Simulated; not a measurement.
**C5H8O2: trial inputs and their diagnosis**

Aim: try 3 inputs for C5H8O2 as typed, read how each ends, and find what has to change.

Computed with an electronic-structure code, Gaussian basis. Level: the settings change from run to run.

## (1) The geometry

The structure was relaxed beforehand with PBE0-D4 in a triple-zeta def2 set.

SMILES `CCC(=O)CC=O`, 15 atoms, charge 0, spin multiplicity 1.

Atoms are counted from 1 here; the program's logs count them from 0.

Bond lengths: C1–C2 1.513 Å, C1–H8 1.091 Å, C1–H9 1.091 Å, C1–H10 1.091 Å, C2–C3 1.504 Å, C2–H11 1.098 Å, C2–H12 1.098 Å, C3–O4 1.205 Å, C3–C5 1.520 Å, C5–C6 1.509 Å, C5–H13 1.090 Å, C5–H14 1.095 Å, C6–O7 1.198 Å, C6–H15 1.108 Å. Angles: C2–C1–H8 110.9°, C2–C1–H9 110.7°, C2–C1–H10 110.9°, H8–C1–H9 108.5°, H8–C1–H10 107.2°, H9–C1–H10 108.5°, C1–C2–C3 113.9°, C1–C2–H11 111.9°, C1–C2–H12 111.7°, C3–C2–H11 107.0°, C3–C2–H12 107.1°, H11–C2–H12 104.5°, C2–C3–O4 123.3°, C2–C3–C5 116.4°, O4–C3–C5 120.3°, C3–C5–C6 109.5°, C3–C5–H13 113.5°, C3–C5–H14 106.8° and more.

## (2) Input 1

in.yaml

```yaml
crystal:
  periodic: [false, false, false]
  atoms:
    - {symbol: C, position_ang: [-1.131577, 0.496251, 1.947941]}
    - {symbol: C, position_ang: [-0.334652, -0.297694, 1.058913]}
    - {symbol: C, position_ang: [0.346769, 0.469069, -0.083259]}
    - {symbol: O, position_ang: [0.117932, 1.629737, -0.199335]}
    - {symbol: C, position_ang: [1.121508, -0.363317, -1.117206]}
    - {symbol: C, position_ang: [0.533697, -0.302288, -2.444500]}
    - {symbol: O, position_ang: [0.207105, -1.274214, -3.067700]}
    - {symbol: H, position_ang: [-1.959813, 0.928906, 1.383620]}
    - {symbol: H, position_ang: [-1.576698, -0.083522, 2.796191]}
    - {symbol: H, position_ang: [-0.602119, 1.298682, 2.445136]}
    - {symbol: H, position_ang: [-0.887360, -1.132116, 0.583916]}
    - {symbol: H, position_ang: [0.542429, -0.838187, 1.594089]}
    - {symbol: H, position_ang: [1.289484, -1.388653, -0.851417]}
    - {symbol: H, position_ang: [2.146381, 0.184789, -1.216820]}
    - {symbol: H, position_ang: [0.209403, 0.694819, -2.765098]}
basis:
  gaussian: {orbitals: LANL2DZ, final_grid: {core_spheres: 20, valence_spheres: 16, degree: 47}}
hamiltonian: {xc: {name: wB97X}}
output: {forces: true}
```

Command:

```bash
$ dft run in.yaml --threads 4 --pin off --events-out ev --progress --plain --max-ram 11315MiB
```

The log of the run:

```text
Error: <dir> can't be read: No such file or directory (os error 2)
```

Wall time 0.05 s (4 threads of Arm Neoverse V2, shared host).

**Diagnosis.** The run ended at the input check. It says: «<dir> can't be read: No such file or directory (os error 2)» No basis of that name is known. The cure: choose a basis that the program's library holds for every element. Its coordinates are also moved off the relaxed structure.

## (3) Input 2

in.yaml

```yaml
crystal:
  periodic: [false, false, false]
  atoms:
    - {symbol: C, position_ang: [-1.089105, 0.458167, 1.928628]}
    - {symbol: C, position_ang: [-0.343895, -0.058782, 0.973626]}
    - {symbol: C, position_ang: [0.399897, 0.455812, -0.096940]}
    - {symbol: O, position_ang: [-0.076716, 1.686722, -0.339806]}
    - {symbol: C, position_ang: [1.036526, -0.417800, -1.082499]}
    - {symbol: C, position_ang: [0.574600, -0.332424, -2.448000]}
    - {symbol: O, position_ang: [0.090444, -1.231091, -3.200059]}
    - {symbol: H, position_ang: [-1.855385, 0.944817, 1.382561]}
    - {symbol: H, position_ang: [-1.758082, -0.152312, 2.727273]}
    - {symbol: H, position_ang: [-0.562295, 1.509377, 2.334156]}
    - {symbol: H, position_ang: [-0.867900, -1.110774, 0.564877]}
    - {symbol: H, position_ang: [0.451572, -0.732586, 1.527089]}
    - {symbol: H, position_ang: [1.337398, -1.247895, -0.803924]}
    - {symbol: H, position_ang: [2.125773, 0.185308, -1.100340]}
    - {symbol: H, position_ang: [0.364573, 0.667071, -2.773466]}
basis:
  gaussian: {orbitals: def2-mTZVP, fitting: {mean_field: cc-pVTZ-jkfit}}
magnetization: {spin_polarized: true, initial_magnetization: 2}
hamiltonian: {xc: {name: HSE06}}
relax: {f_tol: 0.0001, max_steps: 1}
```

Launched as before.

The log of the run:

```text
Functional definition: HSE06
  name "HSE06"
  cite "Heyd, Scuseria & Ernzerhof, J. Chem. Phys. 118, 8207 (2003) doi:10.1063/1.1564060"
  cite "Krukau, Vydrov, Izmaylov & Scuseria, J. Chem. Phys. 125, 224106 (2006) doi:10.1063/1.2404663"
  cite "Heyd & Scuseria, J. Chem. Phys. 120, 7274 (2004) doi:10.1063/1.1668634"
  cite "Ernzerhof & Perdew, J. Chem. Phys. 109, 3313 (1998) doi:10.1063/1.476928"
  cite "Perdew, Burke & Ernzerhof, Phys. Rev. Lett. 77, 3865 (1996) doi:10.1103/PhysRevLett.77.3865"
  parent pbe
  parameter a = 0.25
  parameter omega = 0.11/bohr
  # The whole range is PBE's own exchange, as in plane waves. The composition of these papers is wPBEh.
  exchange = pbe_x - a*pbe_x_sr(omega) + a*exact_x_sr(omega)
  correlation = pbe_c
793 factors; integrals over basis functions are off by at most 1.8e-1 eV
793 factors; integrals over basis functions are off by at most 1.9e-7 eV
mean field evaluation 1: about -9379.5316 eV, gradient 5.3e1 eV
mean field evaluation 2: about -9359.7486 eV, gradient 7.7e1 eV
mean field evaluation 4: about -9392.1834 eV, gradient 1.2e1 eV
mean field evaluation 8: about -9393.2064 eV, gradient 1.7e0 eV
mean field evaluation 16: about -9393.2288 eV, gradient 1.0e-2 eV
mean field -9393.22876891 eV, -345.1947902982 hartree, gradient 4.6e-5 eV, S^2 2.009329; 2 other end points of the search recorded, 0 dependent functions left out
the calculation of the forces begins
reference -9393.22881585 eV, -345.1947920233 hartree; 28, 26 occupied and 139, 141 virtual orbitals, 793 factors
relax step   1: F+E_penalty+E_count = -9393.22876891 eV  Δ(F+E_penalty+E_count) = +0.000e0 eV  max|allowed force component| = 1.220e1 eV/Å  Δτ_max = 0.0000 Å  (57 SCF iters, accepted)
Error: geometry relaxation did not converge after 1 steps: max|allowed force component| = 1.22e1 eV/Å (threshold 1.0e-4). Raise `relax.max_steps` over both its present limit and 1, loosen `relax.f_tol`, or start from a geometry closer to equilibrium. Where this run's directory can be resumed (`checkpoint.write`), a resume goes on for up to `relax.max_steps` more
```

Wall time 7 s (4 threads of Arm Neoverse V2, shared host); peak memory 0.75 GiB.

Diagnosis: It stopped unconverged. The relaxation is allowed too few steps for its threshold. The start was also shaken off the relaxed geometry, so there is far to go. It also asks for charge 0 and multiplicity 3, another species or state than the molecule above. Fix: raise relax.max_steps, and set charge and spin to those of the species named.

## (4) Input 3

in.yaml

```yaml
crystal:
  periodic: [false, false, false]
  atoms:
    - {symbol: C, position_ang: [-1.162779, 0.509985, 1.958044]}
    - {symbol: C, position_ang: [-0.311012, -0.332691, 1.034976]}
    - {symbol: C, position_ang: [0.318858, 0.441515, -0.089595]}
    - {symbol: O, position_ang: [0.169774, 1.627541, -0.241613]}
    - {symbol: C, position_ang: [1.143382, -0.360501, -1.083387]}
    - {symbol: C, position_ang: [0.482779, -0.312101, -2.439503]}
    - {symbol: O, position_ang: [0.211981, -1.285316, -3.083582]}
    - {symbol: H, position_ang: [-1.979518, 0.982958, 1.411051]}
    - {symbol: H, position_ang: [-1.589268, -0.101557, 2.754773]}
    - {symbol: H, position_ang: [-0.573419, 1.307674, 2.412331]}
    - {symbol: H, position_ang: [-0.885725, -1.150116, 0.579715]}
    - {symbol: H, position_ang: [0.501115, -0.834834, 1.576486]}
    - {symbol: H, position_ang: [1.291490, -1.398398, -0.786612]}
    - {symbol: H, position_ang: [2.110743, 0.145380, -1.174125]}
    - {symbol: H, position_ang: [0.249801, 0.709661, -2.799560]}
basis:
  gaussian: {orbitals: def2-SVPD}
hamiltonian: {xc: {name: HF}}
correlation: {active_space: {window: {electrons: 3, orbitals: 2}}}
output: {forces: true}
```

Launched as before.

The log of the run:

```text
Functional definition: HF
  name "HF"
  cite "Fock, Z. Phys. 61, 126 (1930) doi:10.1007/BF01340294"
  parent pbe
  exchange = exact_x
  correlation = 0
2088 factors; integrals over basis functions are off by at most 8.9e-4 eV
mean field evaluation 1: about -9339.3074 eV, gradient 5.3e1 eV
mean field evaluation 2: about -9339.8749 eV, gradient 5.4e1 eV
mean field evaluation 4: about -9346.3184 eV, gradient 5.9e0 eV
mean field evaluation 8: about -9346.4825 eV, gradient 6.0e-1 eV
mean field evaluation 16: about -9346.4854 eV, gradient 1.6e-6 eV
mean field -9346.48541937 eV, -343.4770038865 hartree, gradient 1.6e-6 eV, S^2 0.000000; 0 other end points of the search recorded, 0 dependent functions left out
reference -9346.48541937 eV, -343.4770038865 hartree; 27, 27 occupied and 183, 183 virtual orbitals, 2088 factors
Error: 3 electrons in 2 orbitals form no window around the highest filled level of the reference
```

It took 2.8 s on 4 threads of Arm Neoverse V2, shared host; peak memory 0.68 GiB.

Diagnosis: It ended in an error. The active space doesn't fit the electrons. Fix: choose a window whose electrons and orbitals fit the reference.

## (5) How the tries ended

```tsv
input	level	ended	cause	time
1	wB97X/LANL2DZ	refused	no basis of that name is known	0.05 s
2	HSE06/def2-mTZVP	not converged	the relaxation is allowed too few steps for its threshold	7 s
3	HF/def2-SVPD	stopped by an error	the active space doesn't fit the electrons	2.8 s
```

**Reading.** 1 refused, 1 not converged, 1 stopped by an error. A refusal costs next to no computing time.
